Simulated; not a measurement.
# GeNH2 (doublet): one geometry, many settings at twist about Ge1–N2 = 180.0°, part 2 of 2

Gaussian basis; the settings change from run to run. Earlier steps stand in the parts before.

## 7. MP2 on UHF/cc-pVDZ

in.yaml reads:

```yaml
crystal:
  periodic: [false, false, false]
  atoms:
    - {symbol: Ge, position_ang: [0.000000, -0.068699, 0.285021]}
    - {symbol: N, position_ang: [0.000000, 0.181049, -1.409460]}
    - {symbol: H, position_ang: [0.000000, 1.367481, 0.945936]}
    - {symbol: H, position_ang: [0.000000, 1.067612, -1.900431]}
basis:
  gaussian: {orbitals: cc-pVDZ}
magnetization: {spin_polarized: true, initial_magnetization: 1}
hamiltonian: {pseudopotentials: {relativity: scalar}}
correlation: {method: mp2, electrons: outside_noble_gas}
scf: {lower_state_search: off}
```

Launch:

```sh
$ dft run in.yaml --threads 1 --pin off --events-out ev --progress --plain --max-ram 2393MiB
```

The program printed (excerpt; [...] marks lines left out):

```text
Functional definition: HF
  name "HF"
  cite "Fock, Z. Phys. 61, 126 (1930) doi:10.1007/BF01340294"
  parent pbe
[...]
551 factors; integrals over basis functions are off by at most 1.2e-3 eV
[...]
mean field -58449.85773810 eV, -2147.9926531385 hartree, gradient 2.0e-6 eV, S^2 1.364837; 0 other end points of the search recorded, 0 dependent functions left out
15 core orbitals not correlated: weight in the atoms' cores, before any rotation towards them, 0.995 or more for the frozen orbitals, at most 0.004 for the correlated occupied ones
reference -58449.85773810 eV, -2147.9926531385 hartree; 6, 5 occupied and 30, 31 virtual orbitals, 551 factors
second order -5.79176764 eV of doubles, -0.00000000 eV of singles
Total energy: -58455.64950574 eV, -2148.2054966736 hartree
Relativity: scalar
Checks for a lower state left out: stability, starts, cluster_reference, orbital_swaps, neighbouring_geometries, increment
```

Run time: 0.63 s. Hardware: 1 thread of Intel Xeon Platinum 8488C, shared host.

From the report: ⟨S²⟩ of the determinant 1.365 (pure doublet: 0.75). The determinant is far from a pure spin state, so its energy mixes those of several spin states (harmless only where they are near-degenerate, as at dissociation).

## 8. BCCD on UHF/cc-pVDZ

Changes to in.yaml since step 7:

```diff
@@ -10,4 +10,3 @@
 magnetization: {spin_polarized: true, initial_magnetization: 1}
-hamiltonian: {pseudopotentials: {relativity: scalar}}
-correlation: {method: mp2, electrons: outside_noble_gas}
-scf: {lower_state_search: off}
+correlation: {method: bccd, electrons: outside_noble_gas}
+accuracy: high
```

The command is unchanged.

The program printed (excerpt; [...] marks lines left out):

```text
Functional definition: HF
  name "HF"
  cite "Fock, Z. Phys. 61, 126 (1930) doi:10.1007/BF01340294"
  parent pbe
[...]
1078 factors; integrals over basis functions are off by at most 4.4e-9 eV
[...]
mean field -57983.41236904 eV, -2130.8511019935 hartree, gradient 1.7e-8 eV, S^2 0.781725; 22 other end points of the search recorded, 0 dependent functions left out
determinant -57983.41236904 eV, -2130.8511019935 hartree, with singles and doubles -57990.24526149 eV, -2131.1022061598 hartree
determinant -57983.39163652 eV, -2130.8503400875 hartree, with singles and doubles -57990.36988373 eV, -2131.1067859427 hartree
determinant -57983.19028958 eV, -2130.8429407242 hartree, with singles and doubles -57989.73492698 eV, -2131.0834517124 hartree
determinant -57982.97192832 eV, -2130.8349160957 hartree, with singles and doubles -57990.37814444 eV, -2131.1070895180 hartree
[...]
determinant -57982.97192832 eV, -2130.8349160957 hartree, with singles and doubles -57990.44695854 eV, -2131.1096183897 hartree
determinant -57982.88829365 eV, -2130.8318425783 hartree, with singles and doubles -57990.46660943 eV, -2131.1103405466 hartree
determinant -57982.78405114 eV, -2130.8280117367 hartree, with singles and doubles -57990.41692063 eV, -2131.1085145169 hartree
15 core orbitals not correlated: weight in the atoms' cores, before any rotation towards them, 0.997 or more for the frozen orbitals, at most 0.002 for the correlated occupied ones
reference -57982.88829365 eV, -2130.8318425782 hartree; 6, 5 occupied and 30, 31 virtual orbitals, 1078 factors
second order -6.98971863 eV of doubles, -0.00000000 eV of singles
cycle   1  -7.42291189 eV  change    1.6e-1 eV  update   6.6e-2
[...]
cycle  36  -7.50438892 eV  change  -6.2e-10 eV  update  9.4e-10
WARN: the results are in doubt because among natural orbitals full CI differs from the method by -0.148 eV
Total energy: -57990.39268257 eV, -2131.1076237844 hartree
In doubt: among natural orbitals full CI differs from the method by -0.148 eV
```

Wall time 28 s (1 thread of Intel Xeon Platinum 8488C, shared host).

From the report: ⟨S²⟩ of the determinant 0.797 (pure doublet: 0.75); correlation -7.5044 eV; largest double amplitude 0.12. The program marks this result as in doubt; its last lines say why.

## 9. CASSCF(1,7)/cc-pVDZ

Changes to in.yaml since step 8:

```diff
@@ -9,4 +9,6 @@
   gaussian: {orbitals: cc-pVDZ}
-magnetization: {spin_polarized: true, initial_magnetization: 1}
-correlation: {method: bccd, electrons: outside_noble_gas}
-accuracy: high
+magnetization: {spin_polarized: false, initial_magnetization: 1}
+hamiltonian: {pseudopotentials: {relativity: scalar}}
+correlation: {active_space: {window: {electrons: 1, orbitals: 7}}}
+scf: {lower_state_search: light}
+output: {forces: true}
```

Launched as before.

The program printed (excerpt; [...] marks lines left out):

```text
Functional definition: HF
  name "HF"
  cite "Fock, Z. Phys. 61, 126 (1930) doi:10.1007/BF01340294"
  parent pbe
[...]
551 factors; integrals over basis functions are off by at most 1.2e-3 eV
[...]
mean field -58449.78668586 eV, -2147.9900420169 hartree, gradient 2.3e-6 eV, S^2 0.750000; 12 other end points of the search recorded, 0 dependent functions left out
reference -58449.78668586 eV, -2147.9900420169 hartree; 21, 20 occupied and 30, 31 virtual orbitals, 551 factors
state -58449.78668586 eV, -2147.9900420169 hartree
[...]
Total energy: -58449.78668586 eV, -2147.9900420169 hartree
Relativity: scalar
Atom 0 at     0.000000    -0.068699     0.285021 Å, force    -0.000000    -2.670973     3.527535 eV/Å
Atom 1 at     0.000000     0.181049    -1.409460 Å, force     0.000000     2.965771    -1.525232 eV/Å
Atom 2 at     0.000000     1.367481     0.945936 Å, force    -0.000000     0.508226    -0.928462 eV/Å
Atom 3 at     0.000000     1.067612    -1.900431 Å, force    -0.000000    -0.803025    -1.073841 eV/Å
Dipole moment:     0.000000     0.330248    -0.232475 e Å
```

Run time: 10 s. Hardware: 1 thread of Intel Xeon Platinum 8488C, shared host.

From the report: 7 determinants; active occupations 1.00, 0.00, 0.00, 0.00, 0.00, 0.00, 0.00. 

## 10. CCSDT(Q)/B on ROHF/6-31G

Changes to in.yaml since step 9:

```diff
@@ -8,7 +8,6 @@
 basis:
-  gaussian: {orbitals: cc-pVDZ}
+  gaussian: {orbitals: 6-31G}
 magnetization: {spin_polarized: false, initial_magnetization: 1}
-hamiltonian: {pseudopotentials: {relativity: scalar}}
-correlation: {active_space: {window: {electrons: 1, orbitals: 7}}}
+correlation: {method: ccsdt_q_b, electrons: outside_noble_gas}
+accuracy: high
 scf: {lower_state_search: light}
-output: {forces: true}
```

Same command.

The program printed (excerpt; [...] marks lines left out):

```text
Functional definition: HF
  name "HF"
  cite "Fock, Z. Phys. 61, 126 (1930) doi:10.1007/BF01340294"
  parent pbe
[...]
791 factors; integrals over basis functions are off by at most 4.8e-9 eV
[...]
mean field -57974.24519099 eV, -2130.5142144141 hartree, gradient 2.9e-8 eV, S^2 0.750000; 13 other end points of the search recorded, 0 dependent functions left out
[...]
determinant -57974.24519099 eV, -2130.5142144141 hartree, with singles and doubles -57978.72089957 eV, -2130.6786936708 hartree
determinant -57973.84583640 eV, -2130.4995384034 hartree, with singles and doubles -57977.90255622 eV, -2130.6486201074 hartree
determinant -57973.56017486 eV, -2130.4890405358 hartree, with singles and doubles -57978.91104511 eV, -2130.6856813903 hartree
determinant -57973.34921556 eV, -2130.4812879244 hartree, with singles and doubles -57978.91354291 eV, -2130.6857731827 hartree
[...]
determinant -57974.24519099 eV, -2130.5142144141 hartree, with singles and doubles -57978.96474992 eV, -2130.6876550058 hartree
determinant -57973.56017486 eV, -2130.4890405358 hartree, with singles and doubles -57978.97138607 eV, -2130.6878988798 hartree
determinant -57973.34921556 eV, -2130.4812879244 hartree, with singles and doubles -57978.91197179 eV, -2130.6857154451 hartree
[...]
15 core orbitals not correlated: weight in the atoms' cores, before any rotation towards them, 0.994 or more for the frozen orbitals, at most 0.005 for the correlated occupied ones
reference -57973.34921556 eV, -2130.4812879244 hartree; 6, 5 occupied and 21, 22 virtual orbitals, 791 factors
second order -5.34394260 eV of doubles, -0.10141408 eV of singles
cycle   1  -5.09908649 eV  change    9.7e-3 eV  update   1.3e-1
[...]
cycle  38  -5.87420685 eV  change  -2.7e-10 eV  update   1.0e-9
perturbative correction -0.04287170 eV, -0.0015755061 hartree
WARN: these amplitudes may be one of several solutions (largest doubles amplitude 0.16, level shift 1.57 eV)
Total energy: -57979.26629412 eV, -2130.6987365506 hartree
```

It took 23 s on 1 thread of Intel Xeon Platinum 8488C, shared host; peak memory 0.28 GiB.

From the report: correlation -5.9171 eV; T1 0.036; largest double amplitude 0.16. The report flags that the cluster equations may have other roots.

## 11. All runs side by side

 † marks a result that the program doubts.

| level | correlated | functions | energy (eV) | time |
| --- | --- | --- | --- | --- |
| BCCD(T) on ROHF/6-31G* (relativity set) | outside noble gas | 54 | -58457.5897 | 7 s |
| CCSD/cc-pVDZ (on PBE orbitals) † | outside noble gas | 51 | -57990.0723 | 1.3 s |
| CCSD(T) on ROHF/cc-pVDZ † | outside noble gas | 51 | -57990.8266 | 15 s |
| NEVPT2(3,4)/cc-pVDZ (mean of several states) † | outside noble gas | 51 | -57989.3464 | 12 s |
| CCSD on UHF/def2-mTZVP † | outside noble gas | 61 | -57991.6327 | 26 s |
| MP2 on UHF/cc-pVDZ (relativity set) | outside noble gas | 51 | -58455.6495 | 0.63 s |
| BCCD on UHF/cc-pVDZ † | outside noble gas | 51 | -57990.3927 | 28 s |
| CASSCF(1,7)/cc-pVDZ (relativity set) |  | 51 | -58449.7867 | 10 s |
| CCSDT(Q)/B on ROHF/6-31G † | outside noble gas | 42 | -57979.2663 | 23 s |

## 12. Outcome

The summary covers parts 1 to 2.

| quantity | value |
| --- | --- |
| runs | 9 |
| quickest | MP2 on UHF/cc-pVDZ (relativity set), 0.63 s |
| slowest | BCCD on UHF/cc-pVDZ †, 28 s |

In words: Total energies in different bases, with other cores or another treatment of relativity can't be set against each other. BCCD on UHF/cc-pVDZ † took 44 times as long as MP2 on UHF/cc-pVDZ (relativity set); the jobs differ in more than the method.
